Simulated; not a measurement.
# Cu2O(100) (Pn-3m bulk, slab 8 Å thick) with one adsorbed Mg per surface cell: relaxation and tunnelling images

The task: relax Cu2O(100) (Pn-3m bulk, slab 8 Å thick) with one adsorbed Mg per surface cell and compute the vacuum tail of its states by energy, as an STM tip samples it, and see how charge moves on adsorption.

The COD entry's cell or inner coordinates are ideal or old and differ from later refinements, so a difference from it is no clean test against experiment.

Computed with an electronic-structure code (DFT PBE, scalar-relativistic, plane waves, PAW, unless a step's input says otherwise).

### Step 1. The starting structure

Symmetry: P2, No. 3, monoclinic system. The conventional cell has a = 4.260 Å, b = 28.675 Å, c = 4.260 Å, α = 90.00°, β = 90.00°, γ = 90.00°. Cu (site symmetry 1) is surrounded by 1 O at 1.84 Å. O (site symmetry 2) is surrounded by 4 Cu at 1.84 Å. Cu (site symmetry 1) has 2 O at 1.84 Å as nearest neighbours. Around O (site symmetry 2) lie 2 Cu at 1.84 Å and 2 Mg at 2.45 Å. Only part of the 9 independent sites is listed.

Structure file:

```
Cu O Mg
1.0
     4.26000    0.00000    0.00000
     0.00000    4.26000    0.00000
     0.00000    0.00000   28.67500
Cu O Mg
8 4 1
Direct
  0.75000 0.75000 0.34874
  0.25000 0.25000 0.34874
  0.25000 0.75000 0.42302
  0.75000 0.25000 0.42302
  0.75000 0.75000 0.49730
  0.25000 0.25000 0.49730
  0.25000 0.75000 0.57158
  0.75000 0.25000 0.57158
  0.50000 0.50000 0.38588
  0.00000 0.00000 0.46016
  0.50000 0.50000 0.53444
  0.00000 0.00000 0.60872
  0.00000 0.50000 0.65126
```

Slab cut from the bulk at the bulk's listed lattice constants, lower half held.

### Step 2. Relaxing the atoms

input.yaml

```yaml
crystal:
  lattice:
    - [4.26, 0.0, 0.0]
    - [0.0, 4.26, 0.0]
    - [0.0, 0.0, 28.6750002499]
  atoms:
    - { symbol: Cu, position: [0.75, 0.75, 0.3487358296], spin: 1.0 }
    - { symbol: Cu, position: [0.25, 0.25, 0.3487358296], spin: 1.0 }
    - { symbol: O, position: [0.5, 0.5, 0.3858761967] }
    - { symbol: Cu, position: [0.25, 0.75, 0.4230165638], spin: 1.0 }
    - { symbol: Cu, position: [0.75, 0.25, 0.4230165638], spin: 1.0 }
    - { symbol: O, position: [0.0, 0.0, 0.4601569308] }
    - { symbol: Cu, position: [0.75, 0.75, 0.4972972979], spin: 1.0 }
    - { symbol: Cu, position: [0.25, 0.25, 0.4972972979], spin: 1.0 }
    - { symbol: O, position: [0.5, 0.5, 0.534437665] }
    - { symbol: Cu, position: [0.25, 0.75, 0.5715780321], spin: 1.0 }
    - { symbol: Cu, position: [0.75, 0.25, 0.5715780321], spin: 1.0 }
    - { symbol: O, position: [0.0, 0.0, 0.6087183992] }
    - { symbol: Mg, position: [0.0, 0.5, 0.6512641704] }
basis:
  ecutwfc: 420.0
  fft_grid_basis: typed
kpoints:
  mp_grid: { grid: [6, 6, 1] }
hamiltonian:
  xc: pbe
  pseudopotentials: { kind: paw }
scf:
  occupations: { method: gaussian, width: 0.05 }
output:
  forces: true
  eigenvalues: true
  populations: true
efield:
  axis: 3
  dipole_correction: true
  ramp_width: 0.04
magnetization:
  spin_polarized: true
relax:
  adjacent_minimum: "off"
  f_tol: 0.04
  max_steps: 40
  constraints: [{ sites: [0, 1, 2, 3, 4, 5] }]
```

Launch:

```
> dft run input.yaml --threads 4 --pin off --max-ram 8847MiB --backend cpu --events-out ev --progress --plain --runs-dir out
```

Log:

```text
Warning: RAYON_NUM_THREADS=4 ignored (pool sized by the plan → 4); use --threads N
Engine: dft, x86_64-unknown-linux-gnu
Pseudopotentials: kind: paw
Pseudopotential: Cu, paw, valence charge 19, recommended cutoff 420 eV (normal), Cu.paw
Pseudopotential: O, paw, valence charge 6, recommended cutoff 420 eV (normal), O.paw
Pseudopotential: Mg, paw, valence charge 10, recommended cutoff 420 eV (normal), Mg.paw
Functional definition: PBE
  parameter kappa = 0.804
  parameter beta = 0.06672455060314922
  exchange = pbe_x(kappa = kappa, mu = beta*pi^2/3)
  correlation = pbe_c(beta = beta)
Crystal: 13 atoms, lattice volume = 520.382 Å³
Basis set: ecut = 420 eV, 10111 PW (Γ), exchange–correlation on 60×60×384 points (8 copies of the dense FFT grid, shifted against one another)
Bands: 117, of which v1, the nominal top of the filled ones, is band 93 counted from 1 (92 counted from 0)
Symmetry: 2 space group operations
k-points: 20 of 36
Non-local potential: Cu, projectors of the file, l = 0: 3, l = 1: 2, l = 2: 3, l = 3: 1
Non-local potential: O, projectors of the file, l = 0: 2, l = 1: 2, l = 2: 1
Non-local potential: Mg, projectors of the file, l = 0: 3, l = 1: 2, l = 2: 1
PAW form: soft (Blöchl's): semilocal exchange-correlation on the pseudo side does not see the compensation charge
PAW one-centre angular grid: Cu, 590 points (default); XC on 64 Gauss nodes
PAW one-centre angular grid: O, 110 points (default); XC on 64 Gauss nodes
PAW one-centre angular grid: Mg, 110 points (default); XC on 64 Gauss nodes
Initial density: superposition of atomic densities (neutral atoms: chi_scale 0, normalization atom)
Starting moments: Σ|m| = 8 μB on 8 of 13 sites
Initial wavefunctions: pseudopotential atomic-orbital guess
Functional: x = pbe(κ = 0.804, μ = 0.2195149727645171), c = pbe(β = 0.06672455060314922)
SCF iter   1: F=—  HF=-57198.793478 eV  |F-HF|=—  |Δ(HF+E_count)|=         —  Δρ=1.04e-1 (↑1.04e-1 ↓4.25e-2)  dr2=7.37e1  dr2_m=9.11e0  M=1.482 μB ∫|m|=2.595 μB  β_m=0.30  ethr=3.10e-3  p=-0.000 e·Å  D=-7.31e-7 V/Å  ΔV_dip=0.00 eV  dr2_dipole=4.80e-2  V_vac-E_F(+/−)=3.95/3.95 eV  ⟨swp⟩=7.4  Hψ=19297  notcnv=0  defer=161
efield: sawtooth ramp at fractional position 0.9800 (placed from the atoms, in the widest stretch of the axis that holds none; the zero of the levels goes with the place), width 0.0400; the density the first Hamiltonian is built on has a dipole p = -0.000 e·Å; the dipole correction subtracts the counter field D = -7.31e-7 V/Å, which shifts the + side's vacuum level by +0.00 eV against the − side's; the planar-averaged density in the ramp window peaks in size at 7.1e-6 e/Å³
preconditioner: auto → LDOS  [metal: Δε(μ)=0.021 eV  Ē_g=8.935 eV  σ=0.050 eV  W_gap=0.23  n_scr=124 (ndim 8)  ℏωp=17.4 eV  f_vac=0.610  D(μ)=7.67/eV (n_scr^D=42)]
spin=Collinear: LDOS preconditioning applied to the charge; magnetization (m = ρ↑ − ρ↓) channel mixes plain (no charge-response kernel on spin).
SCF iter   2: F=—  HF=-57190.216239 eV  |F-HF|=—  |Δ(HF+E_count)|=    8.58e0  Δρ=5.56e-2 (↑5.56e-2 ↓3.80e-2)  dr2=1.73e1  dr2_m=7.20e0  M=0.590 μB ∫|m|=1.549 μB  β_m=0.30  ethr=3.10e-3  p=0.082 e·Å  D=2.84e-2 V/Å  ΔV_dip=-0.81 eV  dr2_dipole=4.16e-2  V_vac-E_F(+/−)=3.65/4.47 eV  ⟨swp⟩=2.5  Hψ=7915  notcnv=0  defer=655  κ⁻¹=1.0e0(r=1)
SCF iter   3: F=—  HF=-57187.496317 eV  |F-HF|=—  |Δ(HF+E_count)|=    2.72e0  Δρ=4.50e-2 (↑4.50e-2 ↓1.77e-2)  dr2=7.05e0  dr2_m=3.90e0  M=0.526 μB ∫|m|=1.325 μB  β_m=0.30  ethr=3.10e-3  p=0.099 e·Å  D=3.45e-2 V/Å  ΔV_dip=-0.99 eV  dr2_dipole=4.67e-1  V_vac-E_F(+/−)=3.36/4.35 eV  ⟨swp⟩=2.1  Hψ=8028  notcnv=0  defer=676  κ⁻¹=2.1e-1(r=2)
SCF iter   4: F=—  HF=-57186.758245 eV  |F-HF|=—  |Δ(HF+E_count)|=   7.38e-1  Δρ=2.86e-2 (↑2.86e-2 ↓1.72e-2)  dr2=2.07e0  dr2_m=2.34e0  M=0.416 μB ∫|m|=1.023 μB  β_m=0.30  ethr=3.10e-3  p=0.116 e·Å  D=4.04e-2 V/Å  ΔV_dip=-1.16 eV  dr2_dipole=5.36e-1  V_vac-E_F(+/−)=3.28/4.44 eV  ⟨swp⟩=2.1  Hψ=5732  notcnv=0  defer=666  κ⁻¹=1.1e-2(r=3)
SCF iter   5: F=—  HF=-57186.757914 eV  |F-HF|=—  |Δ(HF+E_count)|=   3.31e-4  Δρ=1.94e-2 (↑1.94e-2 ↓1.50e-2)  dr2=4.52e-1  dr2_m=1.38e0  M=0.338 μB ∫|m|=0.819 μB  β_m=0.30  ethr=1.11e-3  p=0.100 e·Å  D=3.47e-2 V/Å  ΔV_dip=-1.00 eV  dr2_dipole=1.06e-1  V_vac-E_F(+/−)=3.46/4.45 eV  ⟨swp⟩=2.0  Hψ=5835  notcnv=0  defer=689  κ⁻¹=4.0e-3(r=4)
SCF iter   6: F=—  HF=-57186.834482 eV  |F-HF|=—  |Δ(HF+E_count)|=   7.66e-2  Δρ=1.38e-2 (↑1.38e-2 ↓1.24e-2)  dr2=1.10e-1  dr2_m=8.09e-1  M=0.266 μB ∫|m|=0.665 μB  β_m=0.30  ethr=2.43e-4  p=0.093 e·Å  D=3.24e-2 V/Å  ΔV_dip=-0.93 eV  dr2_dipole=2.19e-2  V_vac-E_F(+/−)=3.57/4.50 eV  ⟨swp⟩=2.1  Hψ=5954  notcnv=0  defer=689  κ⁻¹=2.1e-3(r=5)
SCF iter   7: F=—  HF=-57186.886078 eV  |F-HF|=—  |Δ(HF+E_count)|=   5.16e-2  Δρ=9.98e-3 (↑9.98e-3 ↓9.91e-3)  dr2=1.54e-2  dr2_m=4.70e-1  M=0.202 μB ∫|m|=0.537 μB  β_m=0.35  ethr=5.92e-5  p=0.087 e·Å  D=3.03e-2 V/Å  ΔV_dip=-0.87 eV  dr2_dipole=1.24e-4  V_vac-E_F(+/−)=3.66/4.53 eV  ⟨swp⟩=2.1  Hψ=5907  notcnv=0  defer=687
Mixer restart at iter 7: flushing history
spin-set hold released at iteration 7 (site moments contracting): the magnetisation degrees of freedom join the quasi-Newton model from the next iteration; the mixer history was flushed
SCF iter   8: F=—  HF=-57186.913185 eV  |F-HF|=—  |Δ(HF+E_count)|=   2.71e-2  Δρ=7.10e-3 (↑6.92e-3 ↓7.10e-3)  dr2=6.48e-3  dr2_m=2.34e-1  M=0.170 μB ∫|m|=0.443 μB  β_m=0.65  ethr=8.30e-6  p=0.087 e·Å  D=3.01e-2 V/Å  ΔV_dip=-0.86 eV  dr2_dipole=2.11e-5  V_vac-E_F(+/−)=3.67/4.54 eV  ⟨swp⟩=1.8  Hψ=5335  notcnv=0  defer=685
density mixer auto → msr1: a metal under ldos (density of states about μ 0.75 of a free-electron gas's, 124 screened modes)
SCF iter   9: F=—  HF=-57186.954978 eV  |F-HF|=—  |Δ(HF+E_count)|=   4.18e-2  Δρ=1.62e-3 (↑1.46e-3 ↓1.62e-3)  dr2=3.35e-2  dr2_m=3.28e-4  M=0.084 μB ∫|m|=0.150 μB  β_m=0.54  ethr=3.48e-6  p=0.086 e·Å  D=2.99e-2 V/Å  ΔV_dip=-0.86 eV  dr2_dipole=1.69e-3  V_vac-E_F(+/−)=3.71/4.56 eV  ⟨swp⟩=2.1  Hψ=7999  notcnv=0  defer=684
SCF iter  10: F=—  HF=-57186.949755 eV  |F-HF|=—  |Δ(HF+E_count)|=   5.22e-3  Δρ=6.41e-4 (↑6.41e-4 ↓3.72e-4)  dr2=6.13e-3  dr2_m=3.46e-4  M=0.079 μB ∫|m|=0.136 μB  β_m=0.61  ethr=3.48e-6  p=0.085 e·Å  D=2.96e-2 V/Å  ΔV_dip=-0.85 eV  dr2_dipole=2.01e-3  V_vac-E_F(+/−)=3.71/4.56 eV  ⟨swp⟩=2.0  Hψ=8275  notcnv=0  defer=685
SCF iter  11: F=—  HF=-57186.950511 eV  |F-HF|=—  |Δ(HF+E_count)|=   7.56e-4  Δρ=2.61e-4 (↑2.61e-4 ↓2.04e-4)  dr2=1.34e-3  dr2_m=1.16e-4  M=0.072 μB ∫|m|=0.107 μB  β_m=0.79  ethr=3.29e-6  p=0.084 e·Å  D=2.93e-2 V/Å  ΔV_dip=-0.84 eV  dr2_dipole=5.71e-4  V_vac-E_F(+/−)=3.72/4.56 eV  ⟨swp⟩=1.9  Hψ=5516  notcnv=0  defer=685
SCF iter  12: F=—  HF=-57186.951670 eV  |F-HF|=—  |Δ(HF+E_count)|=   1.16e-3  Δρ=5.66e-4 (↑5.66e-4 ↓5.66e-4)  dr2=4.41e-3  dr2_m=3.12e-5  M=0.060 μB ∫|m|=0.072 μB  β_m=0.53  ethr=7.23e-7  p=0.083 e·Å  D=2.90e-2 V/Å  ΔV_dip=-0.83 eV  dr2_dipole=3.30e-6  V_vac-E_F(+/−)=3.73/4.56 eV  ⟨swp⟩=2.0  Hψ=7637  notcnv=0  defer=685
SCF iter  13: F=—  HF=-57186.950944 eV  |F-HF|=—  |Δ(HF+E_count)|=   7.26e-4  Δρ=6.83e-5 (↑6.31e-5 ↓6.83e-5)  dr2=1.96e-5  dr2_m=1.86e-5  M=0.057 μB ∫|m|=0.065 μB  β_m=0.66  ethr=7.23e-7  p=0.083 e·Å  D=2.89e-2 V/Å  ΔV_dip=-0.83 eV  dr2_dipole=5.15e-6  V_vac-E_F(+/−)=3.73/4.56 eV  ⟨swp⟩=2.0  Hψ=7742  notcnv=0  defer=684
SCF iter  14: F=—  HF=-57186.950981 eV  |F-HF|=—  |Δ(HF+E_count)|=   3.68e-5  Δρ=5.24e-5 (↑5.24e-5 ↓4.98e-5)  dr2=1.43e-5  dr2_m=8.76e-6  M=0.052 μB ∫|m|=0.057 μB  β_m=0.74  ethr=1.05e-8  p=0.083 e·Å  D=2.88e-2 V/Å  ΔV_dip=-0.83 eV  dr2_dipole=3.23e-7  V_vac-E_F(+/−)=3.73/4.56 eV  ⟨swp⟩=15.1  Hψ=22849  notcnv=0
SCF iter  15: F=—  HF=-57186.951004 eV  |F-HF|=—  |Δ(HF+E_count)|=   2.36e-5  Δρ=4.27e-5 (↑4.27e-5 ↓4.18e-5)  dr2=2.07e-5  dr2_m=2.60e-6  M=0.045 μB ∫|m|=0.048 μB  β_m=0.68  ethr=7.67e-9  p=0.083 e·Å  D=2.87e-2 V/Å  ΔV_dip=-0.82 eV  dr2_dipole=1.68e-6  V_vac-E_F(+/−)=3.73/4.56 eV  ⟨swp⟩=7.6  Hψ=16879  notcnv=0
SCF iter  16: F=—  HF=-57186.951007 eV  |F-HF|=—  |Δ(HF+E_count)|=   2.87e-6  Δρ=2.25e-5 (↑2.25e-5 ↓2.13e-5)  dr2=2.73e-6  dr2_m=1.40e-6  M=0.042 μB ∫|m|=0.044 μB  β_m=0.81  ethr=7.67e-9  p=0.083 e·Å  D=2.87e-2 V/Å  ΔV_dip=-0.82 eV  dr2_dipole=1.55e-7  V_vac-E_F(+/−)=3.73/4.56 eV  ⟨swp⟩=5.7  Hψ=15201  notcnv=0
SCF iter  17: F=—  HF=-57186.951013 eV  |F-HF|=—  |Δ(HF+E_count)|=   5.95e-6  Δρ=2.47e-5 (↑2.03e-5 ↓2.47e-5)  dr2=6.79e-6  dr2_m=4.74e-7  M=0.039 μB ∫|m|=0.041 μB  β_m=0.67  ethr=1.47e-9  p=0.083 e·Å  D=2.87e-2 V/Å  ΔV_dip=-0.82 eV  dr2_dipole=4.55e-7  V_vac-E_F(+/−)=3.73/4.56 eV  ⟨swp⟩=7.7  Hψ=14988  notcnv=0
SCF iter  18: F=—  HF=-57186.951014 eV  |F-HF|=—  |Δ(HF+E_count)|=   4.99e-7  Δρ=1.11e-5 (↑1.11e-5 ↓1.10e-5)  dr2=2.31e-6  dr2_m=1.64e-7  M=0.037 μB ∫|m|=0.039 μB  β_m=0.59  ethr=1.47e-9  p=0.083 e·Å  D=2.87e-2 V/Å  ΔV_dip=-0.82 eV  dr2_dipole=3.54e-7  V_vac-E_F(+/−)=3.73/4.56 eV  ⟨swp⟩=5.0  Hψ=13612  notcnv=0
SCF iter  19: F=-57186.951012 eV  HF=-57186.951014 eV  |F-HF|=2.42e-6  |Δ(HF+E_count)|=   5.88e-7  Δρ=1.11e-5 (↑9.42e-6 ↓1.11e-5)  dr2=1.99e-6  dr2_m=2.91e-8  M=0.035 μB ∫|m|=0.037 μB  ethr=1.24e-9  p=0.083 e·Å  D=2.87e-2 V/Å  ΔV_dip=-0.82 eV  dr2_dipole=4.03e-7  V_vac-E_F(+/−)=3.73/4.56 eV  ⟨swp⟩=5.2  Hψ=12931  notcnv=0
SCF 1 converged in 19 iterations: F = -57186.951012 eV  dr2 = 1.99e-6
relax step   1: F+E_penalty+E_count = -57186.95101169 eV  Δ(F+E_penalty+E_count) = +0.000e0 eV  max|allowed force component| = 1.149e0 eV/Å  Δτ_max = 0.0000 Å  (19 SCF iters, dr2 threshold 4.00e-5 eV, accepted)
[... 23 lines left out ...]
relax step   2: F+E_penalty+E_count = -57187.21309843 eV  Δ(F+E_penalty+E_count) = -2.621e-1 eV  max|allowed force component| = 8.999e-1 eV/Å  Δτ_max = 0.1947 Å  (10 SCF iters, dr2 threshold 8.25e-5 eV, accepted)
[... 20 lines left out ...]
relax step   3: F+E_penalty+E_count = -57187.39763005 eV  Δ(F+E_penalty+E_count) = -1.845e-1 eV  max|allowed force component| = 2.212e-1 eV/Å  Δτ_max = 0.1718 Å  (10 SCF iters, dr2 threshold 5.06e-5 eV, accepted)
[... 23 lines left out ...]
relax step   4: F+E_penalty+E_count = -57187.42266271 eV  Δ(F+E_penalty+E_count) = -2.503e-2 eV  max|allowed force component| = 9.706e-2 eV/Å  Δτ_max = 0.0790 Å  (13 SCF iters, dr2 threshold 3.06e-6 eV, accepted)
[... 23 lines left out ...]
relax step   5: F+E_penalty+E_count = -57187.42651635 eV  Δ(F+E_penalty+E_count) = -3.854e-3 eV  max|allowed force component| = 5.641e-2 eV/Å  Δτ_max = 0.0315 Å  (13 SCF iters, accepted)
[... 20 lines left out ...]
relax step   6: F+E_penalty+E_count = -57187.42678648 eV  Δ(F+E_penalty+E_count) = -2.701e-4 eV  max|allowed force component| = 3.329e-2 eV/Å  Δτ_max = 0.0265 Å  (11 SCF iters, accepted)
SCF converged after 11 iterations
Stability not checked: this state was not tested for a lower state beside it, because the mixer in use, unlike msr1, does not test its closes by its own steps (another_mixer; see scf.mixing.algorithm and scf.lower_state_search)
Magnetization: -0.0000 μB (93.0000 up, 93.0000 down)
Absolute magnetization: 0.0000 μB (∫|ρ↑−ρ↓|, with the PAW one-centre terms)
Spin contamination: 0.0000 ħ² per cell (⟨S²⟩ above its minimum at these occupations)
Per-site moments (μB) at R_I (Å): [(-2.1377793548057402e-7, 0.760911578943718), (-2.1377793543571766e-7, 0.760911578943718), (-1.3375422762354036e-7, 0.7609115789437166), (-9.830016071992603e-8, 0.7609115782608014), (-9.830016080115552e-8, 0.7609115782608014), (-1.4114378299796007e-7, 0.7609115782608014), (-8.346765935729201e-8, 0.7689657335789152), (-8.346765955108895e-8, 0.7689657335789155), (3.9905047179709426e-8, 0.7689657335789152), (1.841355271691117e-7, 0.7889953647966396), (1.8413552693278005e-7, 0.7889953647966395), (-3.4502892613157035e-7, 0.7914061858556086), (4.611755842869066e-8, 0.9111004715624831)]
Free energy (F): -57187.426786 eV
Harris-Foulkes:  -57187.426786 eV  (|F-HF|=3.20e-8)
Internal energy: -57187.422767 eV  (E = F + TS)
E sigma→0 (E₀):  -57187.424777 eV
Entropy (-TS):   -0.004019 eV (-0.309 meV/atom)
Fermi energy:    1.059150 eV
Dipole field:    D = 0.040958 V/Å  (p = 0.117786 e·Å, saw-weighted, corrected)
Work function:   Φ+ = 3.3805 eV   Φ− = 4.5550 eV
Levels:          The Fermi level and band energies are counted from a zero that moves with the ramp; work functions are not
--- Per-component energies (eV) ---
  E_band       = -5864.052305
  E_kinetic    = 3158.976728
  E_local      = -429458.524802  (includes V_loc(G=0)·N_el)
  E_nonlocal   = 3456.333035
  E_hartree    = 211069.713464
  E_xc         = -1021.233551
  E_vxc        = -1312.361731  (∫ρ·V_xc dr)
  E_paw        = -14264.961738  (= ΣΔE_a)
  E_vpaw       = -3853.509995  (= ΣTr[D̂ρ^β])
  E_aug_tail   = 0.011681  (compensation charges beyond the density's cutoff)
  E_efield     = 0.002412  (sawtooth field / dipole correction)
  E_vefield    = 5.598246  (∫n·V_field dr)
  E_ewald      = 169872.260004
  E_smearing   = -0.004019  (= −TS)
  E_closure    = -0.000000  (closes the sum)
  Σ components = -57187.426786   (vs F -57187.426786, Δ=0.00e0)
--- Forces (eV/Å), atoms counted from 1 ---
  atom   1  Cu     1.03525413     1.03624213    -0.15783057
  atom   2  Cu    -1.03525413    -1.03624213    -0.15783057
  atom   3  O      0.00000000     0.00000000     0.43674281
  atom   4  Cu     0.02137518    -0.03331750    -0.28976322
  atom   5  Cu    -0.02137518     0.03331750    -0.28976322
  atom   6  O      0.00000000     0.00000000     0.48290254
  atom   7  Cu     0.01307842     0.01079992    -0.03328851
  atom   8  Cu    -0.01307842    -0.01079992    -0.03328851
  atom   9  O      0.00000000     0.00000000     0.01213720
  atom  10  Cu     0.00227439    -0.00379019    -0.00280949
  atom  11  Cu    -0.00227439     0.00379019    -0.00280949
  atom  12  O      0.00000000     0.00000000     0.02478027
  atom  13  Mg     0.00000000     0.00000000     0.01088279
  max |Σ_I F_I| component: 6.20e-5 eV/Å
--- Band table (eV; the first three rows and the last of 40) ---
  k-point 0 ↑: bands = ["-111.6297", "-111.6287", "-111.6276", "-111.6251", "-111.3754", "-111.3747", "-110.6507", "-110.6500", "-75.8570", "-69.1644", "-69.1574", "-69.1090", "-69.0971", "-69.0365", "-69.0253", "-68.9740", "-68.9695", "-68.9290", "-68.9280", "-68.9232", "-68.9216", "-68.9198", "-68.9124", "-68.7018", "-68.6989", "-68.6764", "-68.6701", "-68.1198", "-68.1130", "-68.0460", "-68.0395", "-67.9985", "-67.9964", "-42.6586", "-42.6527", "-42.5316", "-19.3078", "-18.9558", "-18.7443", "-17.8046", "-6.3710", "-6.3392", "-6.2619", "-5.7453", "-5.6973", "-5.3842", "-5.0892", "-4.7145", "-4.5575", "-4.3259", "-4.2470", "-3.9867", "-3.2920", "-3.1243", "-2.5274", "-2.5254", "-2.3820", "-2.2827", "-2.1136", "-2.0197", "-2.0013", "-1.7883", "-1.6541", "-1.6156", "-1.5571", "-1.5157", "-1.5080", "-1.4409", "-1.4133", "-1.3565", "-1.3496", "-1.2811", "-1.2534", "-1.1828", "-1.1493", "-1.0378", "-1.0196", "-0.9821", "-0.8833", "-0.8795", "-0.8343", "-0.8253", "-0.7394", "-0.5749", "-0.4867", "-0.4498", "-0.3442", "-0.3293", "-0.0748", "0.0725", "0.1332", "0.2205", "0.5836", "0.6209", "1.4973", "2.0887", "2.3420", "2.7746", "3.1472", "3.7406", "4.4560", "5.2473", "5.5921", "5.6721", "6.3487", "6.6744", "6.7114", "7.0636", "7.5191", "7.8235", "7.8420", "7.8529", "8.0033", "8.0728", "8.3392", "8.4860", "8.6657"]
[... 3 lines left out ...]
--- Relaxed structure (6 steps of the walk, 6 accepted, 0 SCFs on fresh bases) ---
  F+E_penalty+E_count = -57187.42678648 eV   max|allowed force component| = 3.329e-2 eV/Å
  atoms:
    - { symbol: Cu, position: [0.75, 0.75, 0.34873582959999994] }
    - { symbol: Cu, position: [0.25, 0.25, 0.34873582959999994] }
    - { symbol: O, position: [0.5, 0.5, 0.3858761967] }
    - { symbol: Cu, position: [0.25, 0.75, 0.42301656379999997] }
    - { symbol: Cu, position: [0.75, 0.25, 0.42301656379999997] }
    - { symbol: O, position: [0.0, 0.0, 0.4601569307999999] }
    - { symbol: Cu, position: [0.7508303027431421, 0.7469696267225903, 0.49838606673707997] }
    - { symbol: Cu, position: [0.24916969725685767, 0.2530303732774097, 0.49838606673707997] }
    - { symbol: O, position: [0.5, 0.5, 0.5370064765891103] }
    - { symbol: Cu, position: [0.2578879681611241, 0.811737371746662, 0.5687991585793761] }
    - { symbol: Cu, position: [0.7421120318388759, 0.18826262825333803, 0.5687991585793761] }
    - { symbol: O, position: [0.0, 0.0, 0.6159848579455801] }
    - { symbol: Mg, position: [0.0, 0.5, 0.6363667059841468] }
--- Löwdin populations: 13 sites ---
  site symbol       q [e]    m [muB]
     0     Cu     18.6653    -0.0000
     1     Cu     18.6653    -0.0000
     2      O      6.9799    -0.0000
     3     Cu     18.4292    -0.0000
     4     Cu     18.4292    -0.0000
     5      O      6.9336    -0.0000
     6     Cu     18.4425     0.0000
     7     Cu     18.4425     0.0000
     8      O      6.9508     0.0000
     9     Cu     18.5021     0.0000
    10     Cu     18.5021     0.0000
    11      O      7.1193    -0.0000
    12     Mg      8.9601    -0.0000
  spilling = 0.005259 (of n_electrons = 186.000000)
```

Run time: 4.4 min. Hardware: 4 threads of Intel Xeon 6975P-C (Granite Rapids), shared host; peak memory 2.7 GiB.

Step by step:

```csv
step,E - E(step 1) (eV/cell),largest force component (eV/Å)
1,0.0000,1.1491
2,-0.2621,0.8999
3,-0.4466,0.2212
4,-0.4717,0.0971
5,-0.4755,0.0564
6,-0.4758,0.0333
```

Step 1 is the start.

A dipole layer in the vacuum cancels the field that periodic copies would set up if the slab's two faces differ.

Atoms 1, 2, 3, 4, 5, 6 (counted from 1; the input counts from 0) are held at their places.

Read from this run: work function 3.38 eV (top face), 4.55 eV (bottom face); dipole along +c 0.118 e·Å per cell.

[end of part 1 of 4]
